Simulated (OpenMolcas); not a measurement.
**Ru²⁺ among point charges: CASSCF levels and susceptibility**

How does a field of 6 point charges split the states of Ru²⁺, and what χT follows?

The numbers are computed with OpenMolcas 26.06 (state-averaged CASSCF, spin-orbit coupling by RASSI with atomic mean-field integrals), except any that are marked as measured or tabulated.

## 1. What is computed

```
Species                           : Ru²⁺ (ruthenium, Z = 44, 42 electrons)
Basis                             : ANO-RCC-VTZP [7s6p4d2f1g], 68 functions
Scalar Hamiltonian                : DKH2, point nucleus
Inactive shells                   : 1s 2s 2p 3s 3p 3d 4s 4p
Active space                      : 6 electrons in 5 orbitals (4d)
Some configurations of this space : 4d⁶
Orbitals                          : optimised for each spin and parity, averaged over all roots
```

Outer shells as boxes (Hund's rule):

4d6
```
4d [↑↓][↑ ][↑ ][↑ ][↑ ]
```

The ion sits among 6 point charges of -1.7 e arranged as a trigonal prism (D3h), 2.03 Å from the ion, with a polar angle of 52.0° against the regular 49.1°. The active orbitals were held to one l.

The work runs as a chain of OpenMolcas steps in one folder; each step below is one input file. The outputs are cut to the sections that carry results. Labels, J, g values, rates, χT and fits are worked out afterwards by a script from the matrices that RASSI stores.

## 2. Basis and integrals

Input file a.inp:

```
&GATEWAY
Coord
1

Ru 0.0 0.0 0.0
Basis=ANO-RCC-VTZP
Group=NoSym
NoMove
AngMom=0.0 0.0 0.0
AMFI
XField
6 Angstrom 0
1.600665 0.000000 1.248508 -1.700000
-0.800332 1.386216 1.248508 -1.700000
-0.800332 -1.386216 1.248508 -1.700000
1.600665 0.000000 -1.248508 -1.700000
-0.800332 1.386216 -1.248508 -1.700000
-0.800332 -1.386216 -1.248508 -1.700000
&SEWARD
```

Log:

```text
Basis set label: RU.ANO-RCC...7S6P4D2F1G.

      Electronic valence basis set:
      ------------------
      Associated Effective Charge  44.000000 au
      Associated Actual Charge     44.000000 au
      Nuclear Model: Point charge

      Shell  nPrim  nBasis  Cartesian Spherical Contaminant
         s      21       7        X
         p      18       6        X
         d      13       4                 X
         f       6       2                 X
         g       4       1                 X
                  Relativistic Douglas-Kroll-Hess integrals:
                    - DKH order of Hamiltonian: 2
                    - DKH order of Properties : 0
                  Atomic mean-field integrals
```

## 3. Reference wave functions, quintets, 5 roots

Input file a.inp:

```
&RASSCF
FileOrb=start.orb
Symmetry=1
Spin=5
nActEl=6 0 0
Inactive=18
Ras2=5
CIRoot=5 5 1
SDav=5
CIMx=300
Iter=120 100
PrWF=0.3
OrbListing=Nothing
MaxOrb=0
SupSym
1
20 10 11 12 13 14 19 20 21 22 23 36 37 38 39 40 41 42 43 44 45
>>> COPY $Project.JobIph JOB001
```

start.orb holds the contracted functions of the basis, ordered by shell, or the orbitals of the step before.

Log, cut to the lines that bear on the results:

```text
[...]
      Number of active orbitals                  5
[...]
      Spin quantum number                      2.0
[...]
      Active orbitals                            5
[...]
      Number of CSFs                             5
      Number of root(s) required                 5
[...]
      Convergence after  9 iterations
[...]
      Natural orbitals and occupation numbers for root  1
      sym 1:   1.000000   1.000000   2.000000   1.000000   1.000000
      Natural orbitals and occupation numbers for root  2
      sym 1:   2.000000   1.000000   1.000000   1.000000   1.000000
      Natural orbitals and occupation numbers for root  3
      sym 1:   1.000000   1.000000   1.000000   2.000000   1.000000
::    RASSCF root number  1 Total energy:  -4531.91257668
::    RASSCF root number  2 Total energy:  -4531.91098030
::    RASSCF root number  3 Total energy:  -4531.91098029
::    RASSCF root number  4 Total energy:  -4531.87685275
::    RASSCF root number  5 Total energy:  -4531.87685268
```

## 4. CASSCF: triplets, 45 roots

Input file a.inp:

```
&RASSCF
FileOrb=start.orb
Symmetry=1
Spin=3
nActEl=6 0 0
Inactive=18
Ras2=5
CIRoot=45 45 1
SDav=45
CIMx=300
Iter=120 100
PrWF=0.3
OrbListing=Nothing
MaxOrb=0
SupSym
1
20 10 11 12 13 14 19 20 21 22 23 36 37 38 39 40 41 42 43 44 45
>>> COPY $Project.JobIph JOB002
```

Log, cut to the lines that bear on the results:

```text
[...]
      Number of active orbitals                  5
[...]
      Spin quantum number                      1.0
[...]
      Active orbitals                            5
[...]
      Number of CSFs                            45
      Number of root(s) required                45
[...]
      Convergence after  7 iterations
[...]
      Natural orbitals and occupation numbers for root  1
      sym 1:   0.584877   0.584862   1.433518   1.963211   1.433533
      Natural orbitals and occupation numbers for root  2
      sym 1:   0.584876   0.584862   1.433533   1.963211   1.433518
      Natural orbitals and occupation numbers for root  3
      sym 1:   0.592483   0.483421   1.449290   1.941856   1.532951
::    RASSCF root number  1 Total energy:  -4531.85288866
::    RASSCF root number  2 Total energy:  -4531.85288866
::    RASSCF root number  3 Total energy:  -4531.85016545
[...]
::    RASSCF root number 27 Total energy:  -4531.78946780
::    RASSCF root number 28 Total energy:  -4531.78650076
::    RASSCF root number 29 Total energy:  -4531.78421825
::    RASSCF root number 30 Total energy:  -4531.78421825
```

## 5. CASSCF: singlets, 50 roots

Input file a.inp:

```
&RASSCF
FileOrb=start.orb
Symmetry=1
Spin=1
nActEl=6 0 0
Inactive=18
Ras2=5
CIRoot=50 50 1
SDav=50
CIMx=300
Iter=120 100
PrWF=0.3
OrbListing=Nothing
MaxOrb=0
SupSym
1
20 10 11 12 13 14 19 20 21 22 23 36 37 38 39 40 41 42 43 44 45
>>> COPY $Project.JobIph JOB003
```

Log, cut to the lines that bear on the results:

```text
[...]
      Number of active orbitals                  5
[...]
      Spin quantum number                      0.0
[...]
      Active orbitals                            5
[...]
      Number of CSFs                            50
      Number of root(s) required                50
[...]
      Convergence after  7 iterations
[...]
      Natural orbitals and occupation numbers for root  1
      sym 1:   0.285737   0.285737   1.736946   1.954635   1.736946
      Natural orbitals and occupation numbers for root  2
      sym 1:   0.542903   0.542888   1.486786   1.940653   1.486771
      Natural orbitals and occupation numbers for root  3
      sym 1:   0.542903   0.542887   1.486770   1.940653   1.486786
::    RASSCF root number  1 Total energy:  -4531.82398692
::    RASSCF root number  2 Total energy:  -4531.81314848
::    RASSCF root number  3 Total energy:  -4531.81314848
[...]
::    RASSCF root number 27 Total energy:  -4531.73602528
::    RASSCF root number 28 Total energy:  -4531.73602524
::    RASSCF root number 29 Total energy:  -4531.73291140
::    RASSCF root number 30 Total energy:  -4531.73291139
```

## 6. State interaction with spin-orbit coupling

Input file a.inp:

```
&RASSI
NrOfJobIphs=3 5 45 50
1 2 3 4 5
1 2 3 4 5 6 7 8 9 10 11 12 13 14 15 16 17 18 19 20 21 22 23 24 25 26 27
28 29 30 31 32 33 34 35 36 37 38 39 40 41 42 43 44 45
1 2 3 4 5 6 7 8 9 10 11 12 13 14 15 16 17 18 19 20 21 22 23 24 25 26 27
28 29 30 31 32 33 34 35 36 37 38 39 40 41 42 43 44 45 46 47 48 49 50
IphNames
JOB001
JOB002
JOB003
EJob
SpinOrbit
DIPRint=1.0
SOCoupling=1000.0
Subsets=2
Property=9
'ANGMOM' 1 'ANGMOM' 2 'ANGMOM' 3 'MLTPL  1' 1 'MLTPL  1' 2 'MLTPL  1' 3
'AMFI' 1 'AMFI' 2 'AMFI' 3
SOProperty=3
'ANGMOM' 1 'ANGMOM' 2 'ANGMOM' 3
```

Log, cut to the lines that bear on the results:

```text
SPIN-FREE ENERGIES:
  (Shifted by EMIN (a.u.) =      -4531.9125766838)
 SF State       Relative EMIN(au)   Rel lowest level(eV)    D:o, cm**(-1)      L_eff
     1             0.0000000000        0.0000000000              0.0000         2.0
     2             0.0015963868        0.0434398988            350.3664         2.0
     3             0.0015963902        0.0434399907            350.3672         2.0
     4             0.0357239371        0.9720978506           7840.4979         2.0
     5             0.0357240006        0.9720995785           7840.5119         2.0
     6             0.0596880254        1.6241939145          13100.0074         4.5
     7             0.0596880254        1.6241939145          13100.0074         4.5
     8             0.0624112297        1.6982960769          13697.6816         3.4
     9             0.0624112318        1.6982961348          13697.6821         3.4
    10             0.0784273846        2.1341178540          17212.8213         5.0
[...]
Eigenvalues of complex Hamiltonian:
   -----------------------------------
  (Shifted by EMIN (a.u.) =      -4531.9125766838)
 SO State       Relative EMIN(au)   Rel lowest level(eV)    D:o, cm**(-1)     J-value
     1            -0.0040311143        0.0000000000              0.0000         1.6
     2            -0.0040311143        0.0000000000              0.0000         1.6
     3            -0.0016958403        0.0635460427            512.5334         2.3
     4            -0.0016958403        0.0635460427            512.5334         2.3
     5            -0.0016626981        0.0644478873            519.8073         3.3
     6            -0.0015159192        0.0684419450            552.0215         3.1
     7            -0.0015159169        0.0684420080            552.0220         3.1
     8            -0.0011326878        0.0788702018            636.1311         2.6
     9            -0.0011326875        0.0788702090            636.1311         2.6
    10             0.0007375798        0.1297627769           1046.6074         2.4
    11             0.0007375829        0.1297628602           1046.6081         2.4
[...]
```

Time for these steps: 21 s (1 thread, shared host).

States without spin-orbit coupling:

| state | degeneracy | E (cm-1) | free-ion L (%) |
| --- | --- | --- | --- |
| 5A1 | 1 | 0 | D (100) |
| 5E | 2 | 350 | D (100) |
| 5E | 2 | 7841 | D (100) |
| triplet | 2 | 13100 | H (72) |
| 3E | 2 | 13698 | P (31) |
| 3E | 2 | 17213 | H (99) |
| 3E | 2 | 17776 | H (88) |
| 3A2 | 1 | 18563 | H (63) |
| 3A2 | 1 | 19421 | P (77) |
| 1A1 | 1 | 19443 | I (70) |
| 3E | 2 | 20339 | F (92) |
| 3A1 | 1 | 21653 | G (100) |
| 3E | 2 | 21682 | G (99) |
| singlet | 2 | 21822 | G (75) |
| 3E | 2 | 21847 | G (38) |
| 1E | 2 | 22253 | I (87) |
| 3E | 2 | 24160 | G (56) |
| 3E | 2 | 24330 | H (100) |
| 3E | 2 | 25137 | H (45) |
| singlet | 2 | 25845 | I (100) |
| triplet | 2 | 25873 | F (75) |
| 1E | 2 | 26324 | I (89) |
| 1E | 2 | 26736 | G (54) |
| 3E | 2 | 27019 | P (50) |

With spin-orbit coupling:

| E (cm-1) | Degeneracy | Label | 2S+1 | g |
| --- | --- | --- | --- | --- |
| 0.0 | 2 | E | 5 | 0.00 0.00 11.99 |
| 512.5 | 2 |  | 5 | 0.00 0.00 8.01 |
| 519.8 | 1 | A1 | 5 |  |
| 552.0 | 2 | E | 5 | 0.00 0.00 3.93 |
| 636.1 | 2 | E | 5 | 0.00 0.00 7.65 |
| 1047 | 2 | E | 5 | 0.00 0.00 4.34 |
| 1513 | 2 | E | 5 | 0.00 0.00 0.09 |
| 1976 | 1 | A2 | 5 |  |
| 1977 | 1 | A1 | 5 |  |
| 8003 | 2 |  | 5 | 0.00 0.00 9.96 |
| 8333 | 2 | E | 5 | 0.00 0.00 5.99 |
| 8633 | 2 | E | 5 | 0.00 0.00 2.01 |
| 8870 | 1 | A2 | 5 |  |
| 8903 | 1 | A1 | 5 |  |
| 9086 | 2 | E | 5 | 0.00 0.00 5.96 |
| 13176 | 2 | E | 3 | 0.00 0.00 5.97 |
| 13434 | 2 | E | 3 | 0.00 0.00 9.98 |
| 13532 | 2 |  | 3 | 0.00 0.00 6.02 |
| 14259 | 2 | E | 3 | 0.00 0.00 2.04 |
| 14408 | 2 | E | 3 | 0.00 0.00 2.06 |
| 14934 | 1 | A1 | 3 |  |
| 15947 | 1 | A2 | 3 |  |
| 17633 | 2 | E | 3 | 0.00 0.00 11.99 |
| 17871 | 2 |  | 3 | 0.00 0.00 6.74 |

The table of states holds 24 of 58 computed; the rest, higher up, is left out. Principal g values are given for doublets only; a zero marks a field direction without first-order Zeeman splitting.

Powder χT (cm³ K/mol): 4.50 at 2 K, 4.51 at 5 K, 4.52 at 10 K, 4.55 at 20 K, 4.64 at 50 K, 4.78 at 100 K, 4.90 at 150 K, 4.95 at 200 K, 4.95 at 250 K, 4.91 at 300 K.

Orbitals of the lowest block (energies include the constant potential of the surroundings):

```
shell     space  energy (hartree)  mean occupation  ⟨r²⟩ (bohr²)
   1s  inactive         -814.9113            2.000       0.00147
   2s  inactive         -118.5004            2.000        0.0249
   2p  inactive         -105.7534            6.000        0.0197
   3s  inactive          -20.5775            2.000         0.183
   3p  inactive          -16.2651            6.000         0.187
   3d  inactive           -9.3091           10.000         0.175
   4s  inactive           -1.5480            2.000          1.19
   4p  inactive           -0.2434            6.000          1.45
   4d      RAS2                              6.000          2.82
```

## 7. Outcome

| quantity | value |
| --- | --- |
| method | CASSCF |
| spin-free ground state | 5A1, 1-fold in its orbital part |
| first state of the same spin within the active space | 5E at 350 cm⁻¹ |
| lowest level | 2-fold E, g = 0.00, 0.00, 11.99 |
| next level | 512.5 cm⁻¹ |
| χT at 300 K | 4.91 cm³ K/mol |
| effective moment at 300 K | 6.27 μB |

What this shows: The spin-free ground state (5A1) comes to 100 % from free-ion D terms and keeps the highest spin of the shell. χT at 300 K is 4.91, against 3.01 cm³ K/mol for the spin alone, so orbital moment adds to it. An active space of the d shell alone favours high spin; real ions in strong fields can be low spin. Point charges leave out covalency, so the field and the spin state can differ from those of real complexes. With metal d orbitals alone active, the gaps between spin states are rough; where two lie within a few thousand cm-1, their order is open. This is an electrostatic model: the charges have no orbitals.

The OpenMolcas run behind this needed 21 s of wall time on one thread (processor not recorded).
